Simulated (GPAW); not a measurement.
ZrCuGe2: band structure with PBEsol

Crystal: ZrCuGe2.

```
CELL_PARAMETERS angstrom
3.78756 0.00000 0.00000
0.00000 3.78756 0.00000
0.00000 0.00000 9.18288
ATOMIC_POSITIONS crystal
Zr 0.50000 0.00000 0.23714
Zr 0.00000 0.50000 0.76286
Ge 0.50000 0.00000 0.67043
Ge 0.00000 0.50000 0.32957
Ge 0.00000 0.00000 0.00000
Ge 0.50000 0.50000 0.00000
Cu 0.00000 0.00000 0.50000
Cu 0.50000 0.50000 0.50000
```

The cell comes from a database or a generator and needn't be the stable form of this composition.

| Property | Result |
| --- | --- |
| Program | GPAW 26.7.0 |
| Task | band structure |
| Functional | PBEsol |
| Potentials or basis | PAW data sets generated in the run's folder for this functional |
| Cutoff | 600 eV |
| Basis | pw |
| k mesh | 7 × 7 × 3 |
| Occupations | fermi-dirac, width 0.05 eV |
| Spin | spin-orbit coupling, no magnetisation |
| Maxiter | 150 |
| Band path | GXMGZRAZ,XR,MA |
| Band points | 100 |
| spin axis theta (degrees) | 0 |
| spin axis phi (degrees) | 0 |
| Soc after scf | second variation |

```
Pressure                : -2.4 GPa
Largest force           : 0.289 eV/Å
Band gap along the path : none (metal or under the smearing width)
```

Forces on the atoms (eV/Å):
```
Zr   0.000  0.000  0.105
Zr   0.000  0.000 -0.105
Ge   0.000  0.000  0.289
Ge   0.000  0.000 -0.289
Ge   0.000  0.000  0.000
Ge   0.000  0.000  0.000
Cu   0.000  0.000  0.000
Cu   0.000  0.000  0.000
```

Stress tensor (GPa, compression positive):
```
-2.26  0.00  0.00
 0.00 -2.26  0.00
 0.00  0.00 -2.69
```

Levels at the corners of the path, in eV from the Fermi level:
```
point  band 59  band 60  band 61  band 62  band 63  band 64  band 65  band 66
    Γ    -0.52    -0.52     0.64     0.64     1.13     1.13     1.19     1.19
    X    -0.92    -0.92     0.14     0.14     0.14     0.14     1.14     1.14
    M    -1.60    -1.60    -1.49    -1.49    -1.49    -1.49     3.18     3.18
    Γ    -0.52    -0.52     0.64     0.64     1.13     1.13     1.19     1.19
    Z    -1.14    -1.14     0.41     0.41     1.56     1.56     1.68     1.68
    R    -0.29    -0.29     0.43     0.43     0.43     0.43     1.95     1.95
    A    -1.61    -1.61    -1.49    -1.49    -1.49    -1.49     2.18     2.18
    Z    -1.14    -1.14     0.41     0.41     1.56     1.56     1.68     1.68
    X    -0.92    -0.92     0.14     0.14     0.14     0.14     1.14     1.14
    R    -0.29    -0.29     0.43     0.43     0.43     0.43     1.95     1.95
    M    -1.60    -1.60    -1.49    -1.49    -1.49    -1.49     3.18     3.18
    A    -1.61    -1.61    -1.49    -1.49    -1.49    -1.49     2.18     2.18
```

It took 8.9 min on 1 thread of Arm Neoverse V2 (shared host), peak memory 1.3 GiB.

Caveat: with these Cu and Au data sets, volumes or pressures lay over 1.5 % or 2 GPa off other programs in two to four cells of ten; spin-orbit coupling was added after a scalar SCF, so levels and gaps hold it while energy, forces, pressure and moments don't; this program's spin-orbit splittings come out too wide for heavy elements.
